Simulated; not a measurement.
# TiO2, Ti24HO48 defect cell: relaxing cell and atoms, single point, relaxing the atoms and nudged elastic band

Aim: for TiO2, Ti24HO48 defect cell, 5 runs in a chain (relaxing cell and atoms, single point, relaxing the atoms and nudged elastic band).

Computed with an electronic-structure code (DFT PBEsol, scalar-relativistic, plane waves, PAW, unless a step's input says otherwise).

**Measured values to compare with.**

From “Phonon quarticity induced by changes in phonon-tracked hybridization during lattice expansion and its stabilization of rutile TiO2”, 2015, arxiv:1502.04667, for a powder of TiO2 at 300 K: lattice constant a 4.592 Å; lattice constant c 2.958 Å.

How close the calculation comes is told below.

## (1) The system as given

Symmetry: P4_2/mnm, No. 136, tetragonal system. The conventional cell has a = 4.592 Å, b = 4.592 Å, c = 2.957 Å, α = 90.00°, β = 90.00°, γ = 90.00°. Ti (site symmetry mmm) is surrounded by 6 O at 1.95 to 1.98 Å. Around O (site symmetry m2m) lie 3 Ti at 1.95 to 1.98 Å.

Coordinates:

```
CELL_PARAMETERS angstrom
4.59220 0.00000 0.00000
0.00000 4.59220 0.00000
0.00000 0.00000 2.95740
ATOMIC_POSITIONS crystal
Ti 0.00000 0.00000 0.00000
Ti 0.50000 0.50000 0.50000
O 0.30496 0.30496 0.00000
O 0.19504 0.80496 0.50000
O 0.69504 0.69504 0.00000
O 0.80496 0.19504 0.50000
```

The structure rests on an entry of the Crystallography Open Database; cell or positions may have been set otherwise for this series.

## (2) Relaxing cell and atoms: TiO2, no spin

Input file input.yaml:

```yaml
crystal:
  lattice:
    - [4.5922, 0.0, 0.0]
    - [0.0, 4.5922, 0.0]
    - [0.0, 0.0, 2.9574]
  atoms:
    - { symbol: Ti, position: [0.0, 0.0, 0.0] }
    - { symbol: Ti, position: [0.5, 0.5, 0.5] }
    - { symbol: O, position: [0.30496, 0.30496, 0.0] }
    - { symbol: O, position: [0.19504, 0.80496, 0.5] }
    - { symbol: O, position: [0.69504, 0.69504, 0.0] }
    - { symbol: O, position: [0.80496, 0.19504, 0.5] }
scf:
  occupations: { method: gaussian, width: 0.02 }
output:
  forces: true
  stress: true
  eigenvalues: true
kpoints:
  mp_grid: { grid: [12, 12, 18] }
hamiltonian:
  xc: pbesol
relax:
  f_tol: 0.005
  adjacent_minimum: "off"
  cell: { stress_tol: 0.02 }
```

Command:

```sh
$ dft run input.yaml --threads 4 --pin off --max-ram 14336MiB --backend cpu --events-out ev --progress --plain --runs-dir out
```

Log:

```text
Warning: RAYON_NUM_THREADS=4 ignored (pool sized by the plan → 4); use --threads N
Engine: dft, x86_64-unknown-linux-gnu
Pseudopotentials: kind: paw
Pseudopotential: Ti, paw, valence charge 12, recommended cutoff 420 eV (normal), Ti.paw
Pseudopotential: O, paw, valence charge 6, recommended cutoff 420 eV (normal), O.paw
Functional definition: PBEsol
  exchange = pbesol_x
  correlation = pbesol_c
Crystal: 6 atoms, lattice volume = 62.367 Å³
Basis set: ecut = 420 eV, 1217 PW (Γ), exchange–correlation on 64×64×40 points (8 copies of the dense FFT grid, shifted against one another)
Bands: 30, of which v1, the nominal top of the filled ones, is band 24 counted from 1 (23 counted from 0)
Symmetry: 16 space group operations
Space group: P42/mnm (ITA 136), of the structure as read, at distance tolerance 4.0e-5 Å
k-points: 280 of 2592
Non-local potential: Ti, projectors of the file, l = 0: 3, l = 1: 2, l = 2: 3, l = 3: 1
Non-local potential: O, projectors of the file, l = 0: 2, l = 1: 2, l = 2: 1
PAW form: soft (Blöchl's): semilocal exchange-correlation on the pseudo side does not see the compensation charge
PAW frozen core: Ti, regenerated for the run's functional, and the local potential with it (the file was generated under x = pbe(κ = 0.804, μ = 0.2195149727645171), c = pbe(β = 0.06672455060314922))
PAW frozen core: O, regenerated for the run's functional, and the local potential with it (the file was generated under x = pbe(κ = 0.804, μ = 0.2195149727645171), c = pbe(β = 0.06672455060314922))
PAW one-centre angular grid: Ti, 590 points (default); XC on 64 Gauss nodes
PAW one-centre angular grid: O, 110 points (default); XC on 64 Gauss nodes
Initial density: superposition of atomic densities (neutral atoms: chi_scale 0, normalization atom), corrected by the library's trained network
Initial wavefunctions: pseudopotential atomic-orbital guess
Functional: x = pbesol(κ = 0.804, μ = 0.12345679012345678), c = pbesol(β = 0.046)
SCF iter   1: F=—  HF=-7199.645869 eV  |F-HF|=—  |Δ(HF+E_count)|=         —  Δρ=1.94e-2  dr2=1.99e-1  ethr=1.77e-3  ⟨swp⟩=5.8  Hψ=34535  notcnv=0
preconditioner: auto → Resta (q_TF=auto, 2.612 Å⁻¹)  ε∞=9.1  [insulator: Δε(μ)=1.677 eV  Ē_g=9.321 eV  σ=0.020 eV  W_gap=1.00  n_scr=18 (ndim 8)  ℏωp=26.6 eV  f_vac=0.017  D(μ)=0.00/eV (n_scr^D=0)  ε∞_Penn≈9.1]
SCF iter   2: F=—  HF=-7199.612262 eV  |F-HF|=—  |Δ(HF+E_count)|=   3.36e-2  Δρ=9.05e-3  dr2=4.64e-2  ethr=4.14e-4  ⟨swp⟩=2.0  Hψ=14975  notcnv=0  defer=421
SCF iter   3: F=—  HF=-7199.604113 eV  |F-HF|=—  |Δ(HF+E_count)|=   8.15e-3  Δρ=2.61e-3  dr2=3.45e-3  ethr=9.66e-5  ⟨swp⟩=2.0  Hψ=12573  notcnv=0  defer=421
SCF iter   4: F=—  HF=-7199.603490 eV  |F-HF|=—  |Δ(HF+E_count)|=   6.23e-4  Δρ=6.54e-4  dr2=1.94e-4  ethr=7.18e-6  ⟨swp⟩=2.0  Hψ=15326  notcnv=0  defer=421
SCF iter   5: F=—  HF=-7199.603534 eV  |F-HF|=—  |Δ(HF+E_count)|=   4.39e-5  Δρ=1.14e-4  dr2=9.13e-6  ethr=4.04e-7  ⟨swp⟩=2.7  Hψ=12744  notcnv=0  defer=421
SCF iter   6: F=—  HF=-7199.603391 eV  |F-HF|=—  |Δ(HF+E_count)|=   1.44e-4  Δρ=4.47e-5  dr2=1.04e-6  ethr=1.90e-8  ⟨swp⟩=2.0  Hψ=14456  notcnv=0  defer=421
SCF iter   7: F=-7199.603391 eV  HF=-7199.603391 eV  |F-HF|=1.66e-8  |Δ(HF+E_count)|=   1.78e-7  Δρ=6.57e-6  dr2=3.31e-8  ethr=2.08e-10  ⟨swp⟩=6.6  Hψ=36721  notcnv=0
SCF 1 converged in 7 iterations: F = -7199.603391 eV  dr2 = 3.31e-8
relax step   1: F+E_penalty+E_count = -7199.60339089 eV  Δ(F+E_penalty+E_count) = +0.000e0 eV  max|allowed force component| = 2.231e-2 eV/Å  Δτ_max = 0.0000 Å  P = -1.700 GPa  Ω = 62.367 Å³  (7 SCF iters, dr2 threshold 1.00e-7 eV, accepted)
Crystal: 6 atoms, lattice volume = 62.072 Å³
Basis set: ecut = 420 eV, 1185 PW (Γ), exchange–correlation on 64×64×40 points (8 copies of the dense FFT grid, shifted against one another)
Initial density: handed on by an earlier stage of this run
Initial wavefunctions: those handed on with the density
iter 1 solved again at ethr=8.62e-7 eV; its pass at ethr=3.10e-3 eV (dr2=4.14e-4 eV) is discarded
SCF iter   1: F=—  HF=-7199.608672 eV  |F-HF|=—  |Δ(HF+E_count)|=         —  Δρ=9.04e-4  dr2=3.13e-4  ethr=8.62e-7  ⟨swp⟩=2.4  Hψ=47422  notcnv=0
preconditioner: auto → Resta (q_TF=auto, 2.614 Å⁻¹)  ε∞=8.9  [insulator: Δε(μ)=1.856 eV  Ē_g=9.470 eV  σ=0.020 eV  W_gap=1.00  n_scr=18 (ndim 8)  ℏωp=26.7 eV  f_vac=0.012  D(μ)=0.00/eV (n_scr^D=0)  ε∞_Penn≈8.9]
SCF iter   2: F=—  HF=-7199.608479 eV  |F-HF|=—  |Δ(HF+E_count)|=   1.93e-4  Δρ=4.39e-4  dr2=9.94e-5  ethr=6.53e-7  ⟨swp⟩=2.0  Hψ=12103  notcnv=0
SCF iter   3: F=—  HF=-7199.608475 eV  |F-HF|=—  |Δ(HF+E_count)|=   4.45e-6  Δρ=2.96e-4  dr2=4.69e-5  ethr=2.07e-7  ⟨swp⟩=2.9  Hψ=16860  notcnv=0
SCF iter   4: F=—  HF=-7199.608468 eV  |F-HF|=—  |Δ(HF+E_count)|=   6.39e-6  Δρ=7.85e-5  dr2=3.97e-6  ethr=9.78e-8  ⟨swp⟩=2.1  Hψ=11786  notcnv=0
SCF iter   5: F=-7199.608469 eV  HF=-7199.608469 eV  |F-HF|=1.58e-7  |Δ(HF+E_count)|=   8.23e-7  Δρ=1.87e-5  dr2=2.09e-7  ethr=1.25e-9  ⟨swp⟩=2.1  Hψ=29534  notcnv=0
SCF 2 converged in 5 iterations: F = -7199.608469 eV  dr2 = 2.09e-7
relax step   2: F+E_penalty+E_count = -7199.60846916 eV  Δ(F+E_penalty+E_count) = -5.078e-3 eV  max|allowed force component| = 2.513e-2 eV/Å  Δτ_max = 0.0047 Å  P = -0.465 GPa  Ω = 62.072 Å³  energy of the carried Pulay correction = +1.470e-3 eV  (5 SCF iters, dr2 threshold 6.00e-7 eV, accepted)
Crystal: 6 atoms, lattice volume = 61.964 Å³
iter 1 solved again at ethr=1.89e-7 eV; its pass at ethr=3.10e-3 eV (dr2=9.06e-5 eV) is discarded
SCF iter   1: F=—  HF=-7199.609433 eV  |F-HF|=—  |Δ(HF+E_count)|=         —  Δρ=4.02e-4  dr2=8.36e-5  ethr=1.89e-7  ⟨swp⟩=2.0  Hψ=44803  notcnv=0
preconditioner: auto → Resta (q_TF=auto, 2.615 Å⁻¹)  ε∞=8.9  [insulator: Δε(μ)=1.869 eV  Ē_g=9.484 eV  σ=0.020 eV  W_gap=1.00  n_scr=18 (ndim 8)  ℏωp=26.7 eV  f_vac=0.012  D(μ)=0.00/eV (n_scr^D=0)  ε∞_Penn≈8.9]
SCF iter   2: F=—  HF=-7199.609277 eV  |F-HF|=—  |Δ(HF+E_count)|=   1.56e-4  Δρ=2.00e-4  dr2=2.63e-5  ethr=1.74e-7  ⟨swp⟩=2.0  Hψ=12880  notcnv=0
SCF iter   3: F=—  HF=-7199.609274 eV  |F-HF|=—  |Δ(HF+E_count)|=   3.35e-6  Δρ=8.84e-5  dr2=5.71e-6  ethr=5.48e-8  ⟨swp⟩=2.0  Hψ=10318  notcnv=0
SCF iter   4: F=—  HF=-7199.609273 eV  |F-HF|=—  |Δ(HF+E_count)|=   4.77e-7  Δρ=2.66e-5  dr2=7.35e-7  ethr=1.19e-8  ⟨swp⟩=2.4  Hψ=12892  notcnv=0
SCF iter   5: F=-7199.609274 eV  HF=-7199.609274 eV  |F-HF|=1.79e-8  |Δ(HF+E_count)|=   7.44e-8  Δρ=6.38e-6  dr2=2.70e-8  ethr=1.25e-9  ⟨swp⟩=4.0  Hψ=26391  notcnv=0
SCF 3 converged in 5 iterations: F = -7199.609274 eV  dr2 = 2.70e-8
relax step   3: F+E_penalty+E_count = -7199.60927354 eV  Δ(F+E_penalty+E_count) = -8.044e-4 eV  max|allowed force component| = 4.579e-3 eV/Å  Δτ_max = 0.0010 Å  P = -0.021 GPa  Ω = 61.964 Å³  energy of the carried Pulay correction = +2.008e-3 eV  (5 SCF iters, dr2 threshold 6.00e-7 eV, accepted)
Crystal: 6 atoms, lattice volume = 61.960 Å³
iter 1 solved again at ethr=1.20e-9 eV; its pass at ethr=3.10e-3 eV (dr2=5.78e-7 eV) is discarded
SCF iter   1: F=—  HF=-7199.609439 eV  |F-HF|=—  |Δ(HF+E_count)|=         —  Δρ=2.90e-5  dr2=5.86e-7  ethr=1.20e-9  ⟨swp⟩=2.0  Hψ=43297  notcnv=0
preconditioner: auto → Resta (q_TF=auto, 2.615 Å⁻¹)  ε∞=8.9  [insulator: Δε(μ)=1.867 eV  Ē_g=9.483 eV  σ=0.020 eV  W_gap=1.00  n_scr=18 (ndim 8)  ℏωp=26.7 eV  f_vac=0.013  D(μ)=0.00/eV (n_scr^D=0)  ε∞_Penn≈8.9]
SCF iter   2: F=—  HF=-7199.609296 eV  |F-HF|=—  |Δ(HF+E_count)|=   1.43e-4  Δρ=1.58e-5  dr2=2.25e-7  ethr=1.20e-9  ⟨swp⟩=2.7  Hψ=13302  notcnv=0
SCF iter   3: F=—  HF=-7199.609296 eV  |F-HF|=—  |Δ(HF+E_count)|=   3.31e-8  Δρ=1.70e-5  dr2=1.69e-7  ethr=4.68e-10  ⟨swp⟩=2.2  Hψ=13236  notcnv=0
SCF iter   4: F=-7199.609296 eV  HF=-7199.609296 eV  |F-HF|=9.96e-10  |Δ(HF+E_count)|=   2.97e-8  Δρ=3.03e-6  dr2=6.22e-9  ethr=1.36e-11  ⟨swp⟩=3.2  Hψ=32124  notcnv=0
SCF 4 converged in 4 iterations: F = -7199.609296 eV  dr2 = 6.22e-9
relax step   4: F+E_penalty+E_count = -7199.60929551 eV  Δ(F+E_penalty+E_count) = -2.197e-5 eV  max|allowed force component| = 2.039e-3 eV/Å  Δτ_max = 0.0002 Å  P = +0.003 GPa  Ω = 61.960 Å³  energy of the carried Pulay correction = +2.027e-3 eV  (4 SCF iters, dr2 threshold 6.55e-9 eV, accepted)
Initial wavefunctions: pseudopotential atomic-orbital guess (no wavefunctions were taken with the density)
iter 1 solved again at ethr=1.36e-8 eV; its pass at ethr=3.10e-3 eV (dr2=6.54e-6 eV) is discarded
SCF iter   1: F=—  HF=-7199.607532 eV  |F-HF|=—  |Δ(HF+E_count)|=         —  Δρ=6.94e-5  dr2=4.43e-7  ethr=1.36e-8  ⟨swp⟩=3.0  Hψ=56388  notcnv=0
SCF iter   2: F=—  HF=-7199.607388 eV  |F-HF|=—  |Δ(HF+E_count)|=   1.44e-4  Δρ=3.40e-5  dr2=1.69e-7  ethr=9.23e-10  ⟨swp⟩=2.0  Hψ=12880  notcnv=0
SCF iter   3: F=—  HF=-7199.607389 eV  |F-HF|=—  |Δ(HF+E_count)|=   1.29e-7  Δρ=1.65e-5  dr2=3.45e-8  ethr=3.51e-10  ⟨swp⟩=2.1  Hψ=10982  notcnv=0
SCF iter   4: F=—  HF=-7199.607389 eV  |F-HF|=—  |Δ(HF+E_count)|=   3.58e-8  Δρ=1.96e-6  dr2=1.36e-9  ethr=7.18e-11  ⟨swp⟩=2.0  Hψ=11882  notcnv=0
SCF iter   5: F=—  HF=-7199.607389 eV  |F-HF|=—  |Δ(HF+E_count)|=  6.51e-10  Δρ=4.66e-7  dr2=2.33e-10  ethr=2.84e-12  ⟨swp⟩=2.0  Hψ=12487  notcnv=0
SCF iter   6: F=—  HF=-7199.607389 eV  |F-HF|=—  |Δ(HF+E_count)|=  7.46e-11  Δρ=1.39e-7  dr2=1.36e-11  ethr=1.00e-12  ⟨swp⟩=2.1  Hψ=11047  notcnv=0
SCF iter   7: F=-7199.607389 eV  HF=-7199.607389 eV  |F-HF|=1.82e-12  |Δ(HF+E_count)|=  7.28e-12  Δρ=2.05e-8  dr2=2.01e-13  ethr=1.00e-12  ⟨swp⟩=5.0  Hψ=30676  notcnv=0
SCF 5 converged in 7 iterations: F = -7199.607389 eV  dr2 = 2.01e-13
relax step   5: F+E_penalty+E_count = -7199.60738859 eV  Δ(F+E_penalty+E_count) = +1.907e-3 eV  max|allowed force component| = 2.024e-3 eV/Å  Δτ_max = 0.0000 Å  P = -0.052 GPa  Ω = 61.960 Å³  stress off target by 1.20e-1 GPa  SCF on the basis re-selected at this cell (its energy is not comparable with the rows above)  (7 SCF iters)
basis re-selected at this cell: Δ(F+E_penalty+E_count) = +1.907e-3 eV, ΔP = -0.055 GPa vs the last step (what re-selecting the basis moved, of the pressure what is left beyond the Pulay correction that the steps carried, after the strain that the cell walked since its last selection, with what the two solves' SCF thresholds leave and, on support functions, any second-order correction that the steps lacked; it is no measure of the basis error at this ecutwfc). This SCF's stress stands 1.20e-1 GPa from its target on what of the cell is left free (relax.cell.stress_tol is 2.00e-2 GPa) and its largest allowed force component is 2.02e-3 eV/Å (relax.f_tol is 5.00e-3 eV/Å): not within both, so this SCF does not close the relaxation
Crystal: 6 atoms, lattice volume = 61.952 Å³
iter 1 solved again at ethr=3.75e-9 eV; its pass at ethr=3.10e-3 eV (dr2=1.80e-6 eV) is discarded
SCF iter   1: F=—  HF=-7199.607580 eV  |F-HF|=—  |Δ(HF+E_count)|=         —  Δρ=5.96e-5  dr2=2.19e-6  ethr=3.75e-9  ⟨swp⟩=2.2  Hψ=44897  notcnv=0
preconditioner: auto → Resta (q_TF=auto, 2.615 Å⁻¹)  ε∞=8.9  [insulator: Δε(μ)=1.869 eV  Ē_g=9.484 eV  σ=0.020 eV  W_gap=1.00  n_scr=18 (ndim 8)  ℏωp=26.7 eV  f_vac=0.013  D(μ)=0.00/eV (n_scr^D=0)  ε∞_Penn≈8.9]
SCF iter   2: F=—  HF=-7199.607435 eV  |F-HF|=—  |Δ(HF+E_count)|=   1.45e-4  Δρ=3.07e-5  dr2=6.69e-7  ethr=3.75e-9  ⟨swp⟩=2.3  Hψ=13049  notcnv=0
SCF iter   3: F=—  HF=-7199.607435 eV  |F-HF|=—  |Δ(HF+E_count)|=   2.56e-7  Δρ=8.45e-6  dr2=5.04e-8  ethr=1.39e-9  ⟨swp⟩=2.0  Hψ=12871  notcnv=0
SCF iter   4: F=-7199.607435 eV  HF=-7199.607435 eV  |F-HF|=2.47e-8  |Δ(HF+E_count)|=   2.10e-9  Δρ=7.47e-6  dr2=3.21e-8  ethr=7.53e-11  ⟨swp⟩=4.0  Hψ=27296  notcnv=0
SCF 6 converged in 4 iterations: F = -7199.607435 eV  dr2 = 3.21e-8
relax step   6: F+E_penalty+E_count = -7199.60743506 eV  Δ(F+E_penalty+E_count) = -4.646e-5 eV  max|allowed force component| = 3.061e-5 eV/Å  Δτ_max = 0.0001 Å  P = +0.000 GPa  Ω = 61.952 Å³  energy of the carried Pulay correction = +4.031e-5 eV  (4 SCF iters, dr2 threshold 3.61e-8 eV, accepted)
iter 1 solved again at ethr=1.03e-8 eV; its pass at ethr=3.10e-3 eV (dr2=4.95e-6 eV) is discarded
SCF iter   1: F=—  HF=-7199.607546 eV  |F-HF|=—  |Δ(HF+E_count)|=         —  Δρ=8.12e-6  dr2=3.51e-8  ethr=1.03e-8  ⟨swp⟩=3.0  Hψ=56610  notcnv=0
SCF iter   2: F=—  HF=-7199.607401 eV  |F-HF|=—  |Δ(HF+E_count)|=   1.44e-4  Δρ=4.53e-6  dr2=1.26e-8  ethr=7.31e-11  ⟨swp⟩=2.0  Hψ=15120  notcnv=0
SCF iter   3: F=—  HF=-7199.607401 eV  |F-HF|=—  |Δ(HF+E_count)|=   1.64e-9  Δρ=1.63e-6  dr2=1.93e-9  ethr=2.63e-11  ⟨swp⟩=2.1  Hψ=10698  notcnv=0
SCF iter   4: F=—  HF=-7199.607401 eV  |F-HF|=—  |Δ(HF+E_count)|=  6.46e-10  Δρ=9.06e-7  dr2=1.86e-10  ethr=4.02e-12  ⟨swp⟩=2.7  Hψ=12963  notcnv=0
SCF iter   5: F=—  HF=-7199.607401 eV  |F-HF|=—  |Δ(HF+E_count)|=  2.18e-11  Δρ=5.06e-7  dr2=3.57e-11  ethr=1.00e-12  ⟨swp⟩=1.0  Hψ=8401  notcnv=0
SCF iter   6: F=-7199.607401 eV  HF=-7199.607401 eV  |F-HF|=1.82e-12  |Δ(HF+E_count)|=  1.82e-11  Δρ=3.60e-8  dr2=5.30e-13  ethr=1.00e-12  ⟨swp⟩=5.1  Hψ=33135  notcnv=0
SCF 7 converged in 6 iterations: F = -7199.607401 eV  dr2 = 5.30e-13
relax step   7: F+E_penalty+E_count = -7199.60740124 eV  Δ(F+E_penalty+E_count) = +3.381e-5 eV  max|allowed force component| = 1.894e-5 eV/Å  Δτ_max = 0.0000 Å  P = +0.000 GPa  Ω = 61.952 Å³  stress off target by 4.17e-3 GPa  SCF on the basis re-selected at this cell (its energy is not comparable with the rows above)  (6 SCF iters)
basis re-selected at this cell: Δ(F+E_penalty+E_count) = +3.381e-5 eV, ΔP = -0.000 GPa vs the last step (what re-selecting the basis moved, of the pressure what is left beyond the Pulay correction that the steps carried, after the strain that the cell walked since its last selection, with what the two solves' SCF thresholds leave and, on support functions, any second-order correction that the steps lacked; it is no measure of the basis error at this ecutwfc). This SCF's stress stands 4.17e-3 GPa from its target on what of the cell is left free (relax.cell.stress_tol is 2.00e-2 GPa) and its largest allowed force component is 1.89e-5 eV/Å (relax.f_tol is 5.00e-3 eV/Å): within both
SCF converged after 6 iterations
Free energy (F): -7199.607401 eV
Harris-Foulkes:  -7199.607401 eV  (|F-HF|=1.82e-12)
Internal energy: -7199.607401 eV  (E = F + TS)
E sigma→0 (E₀):  -7199.607401 eV
Fermi energy:    10.052378 eV
--- Per-component energies (eV) ---
  E_band       = -388.987150
  E_kinetic    = 1244.334506
  E_local      = -3071.301161  (includes V_loc(G=0)·N_el)
  E_nonlocal   = 200.170930
  E_hartree    = 1166.295340
  E_xc         = -487.100161
  E_vxc        = -620.062374  (∫ρ·V_xc dr)
  E_paw        = -2648.709633  (= ΣΔE_a)
  E_vpaw       = -474.729812  (= ΣTr[D̂ρ^β])
  E_aug_tail   = 0.010070  (compensation charges beyond the density's cutoff)
  E_ewald      = -3603.727213
  E_core_change = 0.419920  (= ΣΔE_core)
  E_smearing   = -0.000000  (= −TS)
  E_closure    = -0.000000  (closes the sum)
  Σ components = -7199.607401   (vs F -7199.607401, Δ=0.00e0)
--- Forces (eV/Å), atoms counted from 1 ---
  atom   1  Ti    -0.00000000     0.00000000     0.00000000
  atom   2  Ti    -0.00000000    -0.00000000    -0.00000000
  atom   3  O      0.00001894     0.00001894    -0.00000000
  atom   4  O     -0.00001894     0.00001894     0.00000000
  atom   5  O     -0.00001894    -0.00001894     0.00000000
  atom   6  O      0.00001894    -0.00001894    -0.00000000
  max |Σ_I F_I| component: 5.64e-18 eV/Å
--- Stress (GPa, compression-positive) ---
        0.002155       0.000000       0.000000
        0.000000       0.002155       0.000000
        0.000000       0.000000      -0.004169
  P = ⅓ Tr σ = 0.0000 GPa (0.000 kbar)
--- Band table (eV; the first three rows and the last of 280) ---
  k-point 0: bands = ["-47.4422", "-47.4239", "-23.8871", "-23.8871", "-23.7113", "-23.7113", "-23.6685", "-23.6320", "-9.0585", "-7.8506", "-7.0777", "-7.0777", "3.2539", "3.6910", "4.0723", "5.2748", "5.2748", "6.5138", "6.5138", "7.1580", "8.4394", "8.6668", "8.6668", "9.1179", "10.9868", "11.2658", "11.5629", "11.6590", "11.6590", "13.6186"]
  k-point 1: bands = ["-47.4407", "-47.4227", "-23.8833", "-23.8833", "-23.7105", "-23.7105", "-23.6836", "-23.6479", "-9.0239", "-7.8300", "-7.0944", "-7.0944", "3.3014", "3.7273", "4.1090", "5.2236", "5.2236", "6.5934", "6.5934", "7.0523", "8.2901", "8.6007", "8.6007", "9.1053", "11.0801", "11.3032", "11.5382", "11.7013", "11.7013", "13.6690"]
  k-point 2: bands = ["-47.4364", "-47.4192", "-23.8721", "-23.8721", "-23.7268", "-23.7084", "-23.7084", "-23.6934", "-8.9229", "-7.7717", "-7.1424", "-7.1424", "3.4401", "3.8327", "4.2180", "5.1139", "5.1139", "6.7686", "6.7855", "6.7855", "7.9091", "8.4135", "8.4135", "9.0599", "11.3063", "11.3970", "11.4747", "11.8192", "11.8192", "13.6919"]
  k-point 279: bands = ["-47.3875", "-47.3875", "-24.1416", "-24.1416", "-23.7366", "-23.7366", "-23.7119", "-23.7119", "-7.7220", "-7.7220", "-7.3995", "-7.3995", "4.2955", "4.2955", "4.4862", "4.4862", "5.5573", "5.5573", "6.3430", "6.3430", "7.8112", "7.8112", "8.4430", "8.4430", "11.7397", "11.7397", "12.3565", "12.3565", "12.4249", "12.4249"]
--- Relaxed structure (5 steps of the walk, 5 accepted, 2 SCFs on fresh bases) ---
  F+E_penalty+E_count = -7199.60740124 eV   max|allowed force component| = 1.894e-5 eV/Å   (the final SCF, on the basis selected at the relaxed cell)
  cell:  # Å, volume = 61.9520 Å³
    - [4.591200477385337, -5.749737676732629e-35, 0.0]
    - [-5.749737676732629e-35, 4.591200477385337, 0.0]
    - [0.0, 0.0, 2.9390239650899606]
  atoms:
    - { symbol: Ti, position: [4.033314558010109e-20, 1.1312955467589326e-20, 0.0] }
    - { symbol: Ti, position: [0.49999999999999994, 0.49999999999999994, 0.5] }
    - { symbol: O, position: [0.30443857936174096, 0.30443857936174096, 0.0] }
    - { symbol: O, position: [0.19556142063825896, 0.804438579361741, 0.5] }
    - { symbol: O, position: [0.6955614206382589, 0.6955614206382589, 0.0] }
    - { symbol: O, position: [0.804438579361741, 0.19556142063825896, 0.5] }
```

Run time: 49 s. Hardware: 4 threads of Intel Xeon Platinum 8259CL at 2.50GHz (Skylake/Cascade Lake), shared host; peak memory 0.76 GiB.

The steps of the relaxation:

| step | E - E(step 1) (eV/cell) | largest force component (eV/Å) | pressure (GPa) | volume (Å³) |
| --- | --- | --- | --- | --- |
| 1 | 0.0000 | 0.0223 | -1.70 | 62.37 |
| 2 | -0.0051 | 0.0251 | -0.47 | 62.07 |
| 3 | -0.0059 | 0.0046 | -0.02 | 61.96 |
| 4 | -0.0059 | 0.0020 | 0.00 | 61.96 |
| 5 | -0.0040 | 0.0020 | -0.05 | 61.96 |
| 6 | -0.0040 | 0.0000 | 0.00 | 61.95 |
| 7 | -0.0040 | 0.0000 | 0.00 | 61.95 |

Step 1 is the start. Steps 5, 7 each repeat the geometry before them on a plane-wave basis chosen anew, so the energy can jump there without any move.

|  | before | after | change |
| --- | --- | --- | --- |
| a (Å) | 4.592 | 4.591 | 0.0 % |
| b (Å) | 4.592 | 4.591 | 0.0 % |
| c (Å) | 2.957 | 2.939 | -0.6 % |
| volume (Å³/atom) | 10.39 | 10.33 | -0.7 % |
| shortest distance (Å) | 1.947 | 1.942 | -0.3 % |
| space group (0.01 Å) | P4_2/mnm | P4_2/mnm | same |

The run keeps the 16 symmetry operations of the start, so it could not have lowered the symmetry.

(Part 1 of 4 ends here.)
